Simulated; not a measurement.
# Cu2O: a point defect seen from the nuclei (As on an O site), part 2 of 4

How do the nuclei near a point defect see it? The defect is As on an O site in Cu2O (cell charge -1), first unrelaxed. The cell is a supercell built from a structure deposited in the COD (the entry's cell lengths or inner coordinates differ somewhat from later room-temperature determinations). Planned: a single point, then a relaxation, then r2SCAN, then a check of total_charge with ecutwfc.

DFT, PBE, plane-wave PAW, default files, scalar-relativistic, as far as a step names no other.

## (3) Ions relaxed

The COD entry's cell or inner coordinates are ideal or old and differ from later refinements, so a difference from it is no clean test against experiment.

input.yaml, as its differences from that of step 2:

```diff
@@ -45 +45,4 @@
     contact_densities: true
+relax:
+  f_tol: 0.03
+  max_steps: 40
```

Launch:

```sh
$ dft run input.yaml --threads 1 --pin off --max-ram 3072MiB --backend cpu --events-out ev --progress --plain --runs-dir out
```

Standard output:

```text
Warning: output.stress: scf.convergence.dr2_threshold = 1e-7 eV (the SCF's general default) is looser than the 2.4e-9 eV advised for a printed stress (1e-10 eV for each atom of the cell: 24). What an SCF threshold leaves in a stress goes as its square root, and in the free energy as the threshold itself, and one threshold admits the most on a small cell: of the crystals measured, under no hybrid functional and no lock of the moments, on runs that ended without the residual-converged pass, on stresses that held no estimate of that error, the worst erred by over 100 MPa in a component at 1e-7 eV an atom and by under 5 at 1e-10. Every solve of this run answers to scf.convergence.dr2_threshold, and the tensor of one is reported: a single SCF on the reported geometry and on this run's grids (its basis.xc_grid and basis.ecutrho_ratio typed), with scf.convergence.dr2_threshold at 2.4e-9 eV or tighter, prints it and tightens no other solve. Else set scf.convergence.dr2_threshold to 2.4e-9 eV or tighter. The threshold is an SCF's pass mark: one that does not reach it within its budget of iterations ends unconverged, or closes short of it on a stop that the run arms, and scf.convergence.dr2_threshold's page says what that costs each kind of run
Warning: RAYON_NUM_THREADS=1 ignored (pool sized by the plan → 1); use --threads N
[... 10 set-up lines as earlier in the session ...]
Crystal: 24 atoms, lattice volume = 309.235 Å³
Basis set: ecut = 420 eV, 6051 PW (Γ), exchange–correlation on 100×100×100 points (8 copies of the dense FFT grid, shifted against one another)
Bands: 218, of which v1, the nominal top of the filled ones, is band 181 counted from 1 (180 counted from 0)
[... 2 set-up lines as earlier in the session ...]
k-points: 4 of 27 (time reversal used)
[... 10 set-up lines as earlier in the session ...]
SCF iter   1: F=—  HF=-114803.033407 eV  |F-HF|=—  |Δ(HF+E_count)|=         —  Δρ=4.84e-2  dr2=4.57e0  ethr=1.77e-3  ⟨swp⟩=6.0  Hψ=3233  notcnv=0  defer=1
preconditioner: auto → Resta (q_TF=auto, 2.801 Å⁻¹)  ε∞=11.0  [insulator: Δε(μ)=0.341 eV  Ē_g=10.003 eV  σ=0.010 eV  W_gap=1.00  n_scr=134 (ndim 8)  ℏωp=31.6 eV  f_vac=0.016  D(μ)=0.00/eV (n_scr^D=0)  ε∞_Penn≈11.0]
SCF iter   2: F=—  HF=-114802.716931 eV  |F-HF|=—  |Δ(HF+E_count)|=   3.16e-1  Δρ=3.17e-2  dr2=1.51e0  ethr=1.26e-3  ⟨swp⟩=2.2  Hψ=1360  notcnv=0  defer=116
SCF iter   3: F=—  HF=-114802.169418 eV  |F-HF|=—  |Δ(HF+E_count)|=   5.48e-1  Δρ=5.40e-3  dr2=1.03e-1  ethr=4.16e-4  ⟨swp⟩=2.8  Hψ=1260  notcnv=0  defer=116
SCF iter   4: F=—  HF=-114802.167117 eV  |F-HF|=—  |Δ(HF+E_count)|=   2.30e-3  Δρ=3.81e-3  dr2=2.13e-2  ethr=2.86e-5  ⟨swp⟩=2.0  Hψ=1366  notcnv=0  defer=116
SCF iter   5: F=—  HF=-114802.181515 eV  |F-HF|=—  |Δ(HF+E_count)|=   1.44e-2  Δρ=3.77e-3  dr2=2.77e-2  ethr=5.88e-6  ⟨swp⟩=2.5  Hψ=1522  notcnv=0  defer=116
SCF iter   6: F=—  HF=-114802.184580 eV  |F-HF|=—  |Δ(HF+E_count)|=   3.07e-3  Δρ=7.85e-4  dr2=1.60e-3  ethr=5.88e-6  ⟨swp⟩=2.0  Hψ=1261  notcnv=0  defer=116
SCF iter   7: F=—  HF=-114802.184319 eV  |F-HF|=—  |Δ(HF+E_count)|=   2.61e-4  Δρ=2.41e-4  dr2=2.42e-4  ethr=4.41e-7  ⟨swp⟩=2.0  Hψ=1175  notcnv=0  defer=116
SCF iter   8: F=—  HF=-114802.184312 eV  |F-HF|=—  |Δ(HF+E_count)|=   7.58e-6  Δρ=1.17e-4  dr2=4.10e-5  ethr=6.70e-8  ⟨swp⟩=2.0  Hψ=1224  notcnv=0  defer=116
SCF iter   9: F=-114802.184297 eV  HF=-114802.184302 eV  |F-HF|=4.91e-6  |Δ(HF+E_count)|=   1.00e-5  Δρ=4.73e-5  dr2=6.82e-6  ethr=6.22e-9  ⟨swp⟩=5.0  Hψ=2943  notcnv=0
SCF 1 converged in 9 iterations: F = -114802.184297 eV  dr2 = 6.82e-6
relax step   1: F+E_penalty+E_count = -114802.18429697 eV  Δ(F+E_penalty+E_count) = +0.000e0 eV  max|allowed force component| = 5.513e0 eV/Å  Δτ_max = 0.0000 Å  (9 SCF iters, dr2 threshold 2.25e-5 eV, accepted)
Initial density: handed on by an earlier stage of this run
Initial wavefunctions: those handed on with the density
iter 1 solved again at ethr=2.53e-4 eV; its pass at ethr=3.10e-3 eV (dr2=9.17e-1 eV) is discarded
SCF iter   1: F=—  HF=-114807.072918 eV  |F-HF|=—  |Δ(HF+E_count)|=         —  Δρ=2.25e-2  dr2=9.23e-1  ethr=2.53e-4  ⟨swp⟩=1.0  Hψ=3709  notcnv=0  defer=82
preconditioner: auto → Resta (q_TF=auto, 2.801 Å⁻¹)  ε∞=10.5  [insulator: Δε(μ)=0.637 eV  Ē_g=10.273 eV  σ=0.010 eV  W_gap=1.00  n_scr=134 (ndim 8)  ℏωp=31.6 eV  f_vac=0.014  D(μ)=0.00/eV (n_scr^D=0)  ε∞_Penn≈10.5]
SCF iter   2: F=—  HF=-114806.924280 eV  |F-HF|=—  |Δ(HF+E_count)|=   1.49e-1  Δρ=1.44e-2  dr2=2.89e-1  ethr=2.53e-4  ⟨swp⟩=2.0  Hψ=1256  notcnv=0  defer=82
SCF iter   3: F=—  HF=-114806.909490 eV  |F-HF|=—  |Δ(HF+E_count)|=   1.48e-2  Δρ=1.08e-2  dr2=2.68e-1  ethr=7.97e-5  ⟨swp⟩=3.0  Hψ=1652  notcnv=0  defer=116
SCF iter   4: F=—  HF=-114806.856423 eV  |F-HF|=—  |Δ(HF+E_count)|=   5.31e-2  Δρ=2.99e-3  dr2=1.70e-2  ethr=7.40e-5  ⟨swp⟩=2.0  Hψ=1389  notcnv=0  defer=116
SCF iter   5: F=—  HF=-114806.855806 eV  |F-HF|=—  |Δ(HF+E_count)|=   6.17e-4  Δρ=1.50e-3  dr2=4.72e-3  ethr=4.69e-6  ⟨swp⟩=2.0  Hψ=1247  notcnv=0  defer=116
SCF iter   6: F=—  HF=-114806.855572 eV  |F-HF|=—  |Δ(HF+E_count)|=   2.35e-4  Δρ=8.28e-4  dr2=1.27e-3  ethr=1.30e-6  ⟨swp⟩=2.0  Hψ=1204  notcnv=0  defer=116
SCF iter   7: F=—  HF=-114806.855258 eV  |F-HF|=—  |Δ(HF+E_count)|=   3.14e-4  Δρ=3.10e-4  dr2=2.19e-4  ethr=3.52e-7  ⟨swp⟩=2.0  Hψ=1448  notcnv=0  defer=116
SCF iter   8: F=—  HF=-114806.855307 eV  |F-HF|=—  |Δ(HF+E_count)|=   4.91e-5  Δρ=1.70e-4  dr2=8.13e-5  ethr=2.76e-8  ⟨swp⟩=3.0  Hψ=3052  notcnv=0
SCF iter   9: F=-114806.855294 eV  HF=-114806.855299 eV  |F-HF|=4.71e-6  |Δ(HF+E_count)|=   8.38e-6  Δρ=5.06e-5  dr2=7.13e-6  ethr=2.25e-8  ⟨swp⟩=4.0  Hψ=2352  notcnv=0
SCF 2 converged in 9 iterations: F = -114806.855294 eV  dr2 = 7.13e-6
relax step   2: F+E_penalty+E_count = -114806.85529412 eV  Δ(F+E_penalty+E_count) = -4.671e0 eV  max|allowed force component| = 1.261e0 eV/Å  Δτ_max = 0.1955 Å  (9 SCF iters, dr2 threshold 1.00e-4 eV, accepted)
SCF iter   1: F=—  HF=-114807.602044 eV  |F-HF|=—  |Δ(HF+E_count)|=         —  Δρ=1.36e-2  dr2=3.07e-1  ethr=8.26e-4  ⟨swp⟩=4.8  Hψ=2008  notcnv=0  defer=112
preconditioner: auto → Resta (q_TF=auto, 2.801 Å⁻¹)  ε∞=10.4  [insulator: Δε(μ)=0.694 eV  Ē_g=10.293 eV  σ=0.010 eV  W_gap=1.00  n_scr=134 (ndim 8)  ℏωp=31.6 eV  f_vac=0.014  D(μ)=0.00/eV (n_scr^D=0)  ε∞_Penn≈10.4]
SCF iter   2: F=—  HF=-114807.557842 eV  |F-HF|=—  |Δ(HF+E_count)|=   4.42e-2  Δρ=8.72e-3  dr2=1.08e-1  ethr=8.49e-5  ⟨swp⟩=2.0  Hψ=1504  notcnv=0  defer=116
SCF iter   3: F=—  HF=-114807.550715 eV  |F-HF|=—  |Δ(HF+E_count)|=   7.13e-3  Δρ=6.71e-3  dr2=9.76e-2  ethr=2.98e-5  ⟨swp⟩=2.8  Hψ=1524  notcnv=0  defer=116
SCF iter   4: F=—  HF=-114807.532035 eV  |F-HF|=—  |Δ(HF+E_count)|=   1.87e-2  Δρ=1.36e-3  dr2=4.01e-3  ethr=2.70e-5  ⟨swp⟩=2.0  Hψ=1208  notcnv=0  defer=116
SCF iter   5: F=—  HF=-114807.532063 eV  |F-HF|=—  |Δ(HF+E_count)|=   2.82e-5  Δρ=8.20e-4  dr2=1.48e-3  ethr=1.11e-6  ⟨swp⟩=2.2  Hψ=1226  notcnv=0  defer=116
SCF iter   6: F=—  HF=-114807.532213 eV  |F-HF|=—  |Δ(HF+E_count)|=   1.50e-4  Δρ=7.89e-4  dr2=1.10e-3  ethr=4.08e-7  ⟨swp⟩=2.0  Hψ=1179  notcnv=0  defer=116
SCF iter   7: F=—  HF=-114807.531905 eV  |F-HF|=—  |Δ(HF+E_count)|=   3.09e-4  Δρ=1.44e-4  dr2=5.45e-5  ethr=3.03e-7  ⟨swp⟩=2.0  Hψ=1203  notcnv=0  defer=116
SCF iter   8: F=—  HF=-114807.531928 eV  |F-HF|=—  |Δ(HF+E_count)|=   2.33e-5  Δρ=1.22e-4  dr2=3.67e-5  ethr=1.51e-8  ⟨swp⟩=4.0  Hψ=2339  notcnv=0
SCF iter   9: F=-114807.531923 eV  HF=-114807.531925 eV  |F-HF|=1.55e-6  |Δ(HF+E_count)|=   3.52e-6  Δρ=2.32e-5  dr2=1.62e-6  ethr=1.01e-8  ⟨swp⟩=4.0  Hψ=2283  notcnv=0
SCF 3 converged in 9 iterations: F = -114807.531923 eV  dr2 = 1.62e-6
relax step   3: F+E_penalty+E_count = -114807.53192298 eV  Δ(F+E_penalty+E_count) = -6.766e-1 eV  max|allowed force component| = 2.846e-1 eV/Å  Δτ_max = 0.1011 Å  (9 SCF iters, dr2 threshold 9.93e-5 eV, accepted)
[... 10 lines left out ...]
relax step   4: F+E_penalty+E_count = -114807.59470416 eV  Δ(F+E_penalty+E_count) = -6.278e-2 eV  max|allowed force component| = 1.444e-1 eV/Å  Δτ_max = 0.0378 Å  (8 SCF iters, dr2 threshold 5.06e-6 eV, accepted)
[... 11 lines left out ...]
relax step   5: F+E_penalty+E_count = -114807.60463534 eV  Δ(F+E_penalty+E_count) = -9.931e-3 eV  max|allowed force component| = 6.145e-2 eV/Å  Δτ_max = 0.0217 Å  (9 SCF iters, dr2 threshold 1.30e-6 eV, accepted)
[... 10 lines left out ...]
relax step   6: F+E_penalty+E_count = -114807.60580243 eV  Δ(F+E_penalty+E_count) = -1.167e-3 eV  max|allowed force component| = 4.227e-2 eV/Å  Δτ_max = 0.0059 Å  (8 SCF iters, accepted)
SCF iter   1: F=—  HF=-114807.606721 eV  |F-HF|=—  |Δ(HF+E_count)|=         —  Δρ=9.25e-4  dr2=6.19e-4  ethr=1.79e-6  ⟨swp⟩=4.2  Hψ=1614  notcnv=0  defer=116
preconditioner: auto → Resta (q_TF=auto, 2.801 Å⁻¹)  ε∞=10.4  [insulator: Δε(μ)=0.734 eV  Ē_g=10.294 eV  σ=0.010 eV  W_gap=1.00  n_scr=134 (ndim 8)  ℏωp=31.6 eV  f_vac=0.014  D(μ)=0.00/eV (n_scr^D=0)  ε∞_Penn≈10.4]
SCF iter   2: F=—  HF=-114807.606621 eV  |F-HF|=—  |Δ(HF+E_count)|=   9.96e-5  Δρ=4.92e-4  dr2=1.84e-4  ethr=1.71e-7  ⟨swp⟩=1.0  Hψ=1004  notcnv=0  defer=116
SCF iter   3: F=—  HF=-114807.606599 eV  |F-HF|=—  |Δ(HF+E_count)|=   2.25e-5  Δρ=1.64e-4  dr2=5.12e-5  ethr=5.09e-8  ⟨swp⟩=2.0  Hψ=1416  notcnv=0  defer=116
SCF iter   4: F=—  HF=-114807.606403 eV  |F-HF|=—  |Δ(HF+E_count)|=   1.96e-4  Δρ=5.74e-5  dr2=8.14e-6  ethr=1.41e-8  ⟨swp⟩=2.0  Hψ=1224  notcnv=0  defer=116
SCF iter   5: F=—  HF=-114807.606402 eV  |F-HF|=—  |Δ(HF+E_count)|=   9.97e-7  Δρ=2.39e-5  dr2=2.07e-6  ethr=2.25e-9  ⟨swp⟩=2.0  Hψ=1171  notcnv=0  defer=116
SCF iter   6: F=—  HF=-114807.606402 eV  |F-HF|=—  |Δ(HF+E_count)|=   3.61e-7  Δρ=3.84e-5  dr2=3.26e-6  ethr=5.72e-10  ⟨swp⟩=2.0  Hψ=1432  notcnv=0  defer=116
SCF iter   7: F=—  HF=-114807.606401 eV  |F-HF|=—  |Δ(HF+E_count)|=   6.63e-7  Δρ=5.72e-6  dr2=1.20e-7  ethr=5.72e-10  ⟨swp⟩=2.0  Hψ=1432  notcnv=0  defer=116
SCF iter   8: F=-114807.606401 eV  HF=-114807.606401 eV  |F-HF|=5.18e-9  |Δ(HF+E_count)|=   2.15e-8  Δρ=2.08e-6  dr2=1.11e-8  ethr=2.76e-11  ⟨swp⟩=4.0  Hψ=2403  notcnv=0
SCF 7 converged in 8 iterations: F = -114807.606401 eV  dr2 = 1.11e-8
relax step   7: F+E_penalty+E_count = -114807.60640126 eV  Δ(F+E_penalty+E_count) = -5.988e-4 eV  max|allowed force component| = 6.984e-3 eV/Å  Δτ_max = 0.0041 Å  (8 SCF iters, accepted)
NSCF: frozen V_eff on 4 k-points
the band table was solved once a step of the walk had ended and its energy, with any forces and stress, was formed, with the checks that follow a solve (3047 applications of the Hamiltonian). They found nothing against the state; the energy, forces and stress were not computed again (output.eigenvalues in the input reference)
SCF converged after 8 iterations
Free energy (F): -114807.606401 eV
Harris-Foulkes:  -114807.606401 eV  (|F-HF|=5.18e-9)
Internal energy: -114807.606401 eV  (E = F + TS)
E sigma→0 (E₀):  -114807.606401 eV
Fermi energy:    12.196644 eV
--- Per-component energies (eV) ---
[... 15 lines left out ...]
--- Forces (eV/Å), atoms counted from 1 ---
  atom   1  Cu    -0.00698422    -0.00698422    -0.00698422
  atom   2  Cu     0.00409581     0.00409581     0.00623304
  atom   3  Cu     0.00409581     0.00623304     0.00409581
  atom   4  Cu     0.00623304     0.00409581     0.00409581
  atom   5  Cu     0.00623304    -0.00409581    -0.00409581
  atom   6  Cu     0.00409581    -0.00623304    -0.00409581
  atom   7  Cu     0.00409581    -0.00409581    -0.00623304
  atom   8  Cu    -0.00698422     0.00698422     0.00698422
  atom   9  Cu    -0.00409581    -0.00409581     0.00623304
  atom  10  Cu     0.00698422     0.00698422    -0.00698422
  atom  11  Cu    -0.00623304    -0.00409581     0.00409581
  atom  12  Cu    -0.00409581    -0.00623304     0.00409581
  atom  13  Cu    -0.00409581     0.00623304    -0.00409581
  atom  14  Cu    -0.00623304     0.00409581    -0.00409581
  atom  15  Cu     0.00698422    -0.00698422     0.00698422
  atom  16  Cu    -0.00409581     0.00409581    -0.00623304
  atom  17  As     0.00000000     0.00000000     0.00000000
  atom  18  O     -0.00000000    -0.00000000    -0.00000000
  atom  19  O     -0.00000000    -0.00000000     0.00000000
  atom  20  O     -0.00000000     0.00000000    -0.00000000
  atom  21  O      0.00494048     0.00494048     0.00494048
  atom  22  O     -0.00494048    -0.00494048     0.00494048
  atom  23  O     -0.00494048     0.00494048    -0.00494048
  atom  24  O      0.00494048    -0.00494048    -0.00494048
  max |Σ_I F_I| component: 2.95e-17 eV/Å
--- Stress (GPa, compression-positive) ---
       13.099827       0.000000      -0.000000
        0.000000      13.099827      -0.000000
       -0.000000       0.000000      13.099827
  P = ⅓ Tr σ = 13.0998 GPa (130.998 kbar)
--- PAW observables at the nuclei: V_zz in 10²¹ V/m², potentials from the cell's mean, atoms counted from 1 ---
  atom   1  Cu V_zz =    -8.989833   η = 0.0000   by run symmetry: allowed   C_q = +47.8221 MHz
            electrostatic potential = -3757.437784 V   contact ρ = 147567.390286 e/Å³
  atom   2  Cu V_zz =    -7.194270   η = 0.3140   by run symmetry: allowed   C_q = +38.2705 MHz
            electrostatic potential = -3757.380945 V   contact ρ = 147559.490946 e/Å³
  atom   3  Cu V_zz =    -7.194270   η = 0.3140   by run symmetry: allowed   C_q = +38.2705 MHz
            electrostatic potential = -3757.380945 V   contact ρ = 147559.490946 e/Å³
  atom   4  Cu V_zz =    -7.194270   η = 0.3140   by run symmetry: allowed   C_q = +38.2705 MHz
            electrostatic potential = -3757.380945 V   contact ρ = 147559.490946 e/Å³
  atom   5  Cu V_zz =    -7.194270   η = 0.3140   by run symmetry: allowed   C_q = +38.2705 MHz
            electrostatic potential = -3757.380945 V   contact ρ = 147559.490946 e/Å³
  atom   6  Cu V_zz =    -7.194270   η = 0.3140   by run symmetry: allowed   C_q = +38.2705 MHz
            electrostatic potential = -3757.380945 V   contact ρ = 147559.490946 e/Å³
  atom   7  Cu V_zz =    -7.194270   η = 0.3140   by run symmetry: allowed   C_q = +38.2705 MHz
            electrostatic potential = -3757.380945 V   contact ρ = 147559.490946 e/Å³
  atom   8  Cu V_zz =    -8.989833   η = 0.0000   by run symmetry: allowed   C_q = +47.8221 MHz
            electrostatic potential = -3757.437784 V   contact ρ = 147567.390286 e/Å³
  atom   9  Cu V_zz =    -7.194270   η = 0.3140   by run symmetry: allowed   C_q = +38.2705 MHz
            electrostatic potential = -3757.380945 V   contact ρ = 147559.490946 e/Å³
  atom  10  Cu V_zz =    -8.989833   η = 0.0000   by run symmetry: allowed   C_q = +47.8221 MHz
            electrostatic potential = -3757.437784 V   contact ρ = 147567.390286 e/Å³
  atom  11  Cu V_zz =    -7.194270   η = 0.3140   by run symmetry: allowed   C_q = +38.2705 MHz
            electrostatic potential = -3757.380945 V   contact ρ = 147559.490946 e/Å³
  atom  12  Cu V_zz =    -7.194270   η = 0.3140   by run symmetry: allowed   C_q = +38.2705 MHz
            electrostatic potential = -3757.380945 V   contact ρ = 147559.490946 e/Å³
  atom  13  Cu V_zz =    -7.194270   η = 0.3140   by run symmetry: allowed   C_q = +38.2705 MHz
            electrostatic potential = -3757.380945 V   contact ρ = 147559.490946 e/Å³
  atom  14  Cu V_zz =    -7.194270   η = 0.3140   by run symmetry: allowed   C_q = +38.2705 MHz
            electrostatic potential = -3757.380945 V   contact ρ = 147559.490946 e/Å³
  atom  15  Cu V_zz =    -8.989833   η = 0.0000   by run symmetry: allowed   C_q = +47.8221 MHz
            electrostatic potential = -3757.437784 V   contact ρ = 147567.390286 e/Å³
  atom  16  Cu V_zz =    -7.194270   η = 0.3140   by run symmetry: allowed   C_q = +38.2705 MHz
            electrostatic potential = -3757.380945 V   contact ρ = 147559.490946 e/Å³
  atom  17  As V_zz =    -0.000000   η = 0.0000   by run symmetry: forbidden   C_q = -0.0000 MHz
            electrostatic potential = -4517.561651 V   contact ρ = 235486.405837 e/Å³
  atom  18  O  V_zz =    +0.437512   η = 0.0000   by run symmetry: allowed   C_q = -0.2706 MHz
            electrostatic potential = -623.871158 V   contact ρ = 2155.181609 e/Å³
  atom  19  O  V_zz =    +0.437512   η = 0.0000   by run symmetry: allowed   C_q = -0.2706 MHz
            electrostatic potential = -623.871158 V   contact ρ = 2155.181609 e/Å³
  atom  20  O  V_zz =    +0.437512   η = 0.0000   by run symmetry: allowed   C_q = -0.2706 MHz
            electrostatic potential = -623.871158 V   contact ρ = 2155.181609 e/Å³
  atom  21  O  V_zz =    -3.128786   η = 0.0000   by run symmetry: allowed   C_q = +1.9352 MHz
            electrostatic potential = -624.103378 V   contact ρ = 2155.451288 e/Å³
  atom  22  O  V_zz =    -3.128786   η = 0.0000   by run symmetry: allowed   C_q = +1.9352 MHz
            electrostatic potential = -624.103378 V   contact ρ = 2155.451288 e/Å³
  atom  23  O  V_zz =    -3.128786   η = 0.0000   by run symmetry: allowed   C_q = +1.9352 MHz
            electrostatic potential = -624.103378 V   contact ρ = 2155.451288 e/Å³
  atom  24  O  V_zz =    -3.128786   η = 0.0000   by run symmetry: allowed   C_q = +1.9352 MHz
            electrostatic potential = -624.103378 V   contact ρ = 2155.451288 e/Å³
--- Band table (eV) ---
[... 4 lines left out ...]
--- Relaxed structure (7 steps of the walk, 7 accepted, 0 SCFs on fresh bases) ---
  F+E_penalty+E_count = -114807.60640126 eV   max|allowed force component| = 6.984e-3 eV/Å
  atoms:
    - { symbol: Cu, position: [0.2952973269153934, 0.2952973269153934, 0.2952973269153934] }
    - { symbol: Cu, position: [0.7490567450736276, 0.7490567450736276, 0.23259084224492466] }
    - { symbol: Cu, position: [0.7490567450736276, 0.23259084224492466, 0.7490567450736276] }
    - { symbol: Cu, position: [0.23259084224492466, 0.7490567450736276, 0.7490567450736276] }
    - { symbol: Cu, position: [0.7674091577550755, 0.5164659028287029, 0.516465902828703] }
    - { symbol: Cu, position: [0.25094325492637254, 0.0, 0.4835340971712972] }
    - { symbol: Cu, position: [0.25094325492637254, 0.4835340971712972, 0.0] }
    - { symbol: Cu, position: [0.7047026730846067, 0.0, 0.0] }
    - { symbol: Cu, position: [0.516465902828703, 0.516465902828703, 0.7674091577550756] }
    - { symbol: Cu, position: [0.0, 0.0, 0.7047026730846067] }
    - { symbol: Cu, position: [0.0, 0.4835340971712972, 0.25094325492637254] }
    - { symbol: Cu, position: [0.48353409717129714, -2.7755575615628914e-17, 0.25094325492637254] }
    - { symbol: Cu, position: [0.5164659028287029, 0.7674091577550755, 0.516465902828703] }
    - { symbol: Cu, position: [0.0, 0.25094325492637254, 0.4835340971712972] }
    - { symbol: Cu, position: [0.0, 0.7047026730846067, 0.0] }
    - { symbol: Cu, position: [0.4835340971712972, 0.2509432549263726, 2.7755575615628914e-17] }
    - { symbol: As, position: [-2.3515437377607474e-19, 5.496435235978022e-19, 2.2077204595493517e-19] }
    - { symbol: O, position: [0.5, 0.5, 2.207720459549348e-19] }
    - { symbol: O, position: [0.5, 5.496435235978021e-19, 0.5] }
    - { symbol: O, position: [-2.351543737760769e-19, 0.5, 0.5] }
    - { symbol: O, position: [0.5422386084554045, 0.5422386084554045, 0.5422386084554045] }
    - { symbol: O, position: [0.0, 0.0, 0.45776139154459544] }
    - { symbol: O, position: [0.0, 0.45776139154459544, 0.0] }
    - { symbol: O, position: [0.45776139154459544, 0.0, 0.0] }
--- Löwdin populations: 24 sites ---
  site symbol       q [e]
     0     Cu     18.5953
     1     Cu     18.4518
     2     Cu     18.4518
     3     Cu     18.4518
     4     Cu     18.4518
     5     Cu     18.4518
     6     Cu     18.4518
     7     Cu     18.5953
     8     Cu     18.4518
     9     Cu     18.5953
    10     Cu     18.4518
    11     Cu     18.4518
    12     Cu     18.4518
    13     Cu     18.4518
    14     Cu     18.5953
    15     Cu     18.4518
    16     As     15.8449
    17      O      6.9517
    18      O      6.9517
    19      O      6.9517
    20      O      6.9668
    21      O      6.9668
    22      O      6.9668
    23      O      6.9668
  spilling = 0.004503 (of n_electrons = 362.000000)
```

It took 3.3 min on 1 thread of AMD EPYC 7R43 (Zen 3), shared host; peak memory 0.98 GiB.

Step by step:

```csv
step,energy change (eV),largest force component (eV/Å)
1,0.0000,5.513
2,-4.6710,1.261
3,-5.3476,0.285
4,-5.4104,0.144
5,-5.4203,0.061
6,-5.4215,0.042
7,-5.4221,0.007
```

Largest displacement: 0.334 Å (atom 1 and its like, Cu); mean 0.170 Å.

State: gap on the mesh 0.73 eV, largest force 0.012 eV/Å, pressure 13.1 GPa.

Against step 2 (V_zz in 10²¹ V/m²):

| site | atoms | V_zz, PBE | V_zz, PBE relaxed | η, PBE | η, PBE relaxed |
| --- | --- | --- | --- | --- | --- |
| As | 17 | 0.00 | 0.00 | – | – |
| Cu1 | 1, 8, 10, … | -11.10 | -8.99 | 0.00 | 0.00 |
| Cu2 | 2, 3, 4, … | -6.19 | -7.19 | 0.34 | 0.31 |
| O21 | 21, 22, 23, … | -2.82 | -3.13 | 0.00 | 0.00 |
| O18 | 18, 19, 20 | -1.18 | 0.44 | 0.00 | 0.00 |

Like atoms gathered into sites:

```
site           atoms  distance from the defect (Å)  V_zz (10²¹ V/m²)     η     C_Q (MHz)
  As              17                          0.00              0.00     –      0 (⁷⁵As)
 Cu1    1, 8, 10, 15                          2.18             -8.99  0.00   47.8 (⁶³Cu)
 O21  21, 22, 23, 24                          3.38             -3.13  0.00    1.94 (¹⁷O)
 Cu2   2, 3, 4, 5, …                          3.43             -7.19  0.31   38.3 (⁶³Cu)
 O18      18, 19, 20                          4.26              0.44  0.00  -0.271 (¹⁷O)
```

Direction of the V_zz axis (Cartesian unit vector):

| site | atom | x | y | z |
| --- | --- | --- | --- | --- |
| Cu1 | 1 | 0.58 | 0.58 | 0.58 |
| Cu2 | 2 | 0.54 | 0.54 | 0.64 |
| O18 | 18 | 0.00 | 0.00 | 1.00 |
| O21 | 21 | 0.58 | 0.58 | 0.58 |

The sizes of the gradients above 0.15 moved by 18 % in the median, 63 % at the site that moves most (small gradients counted from 0.15; O18, -1.18 to 0.44), with a change of sign at O18.

[end of part 2 of 4]
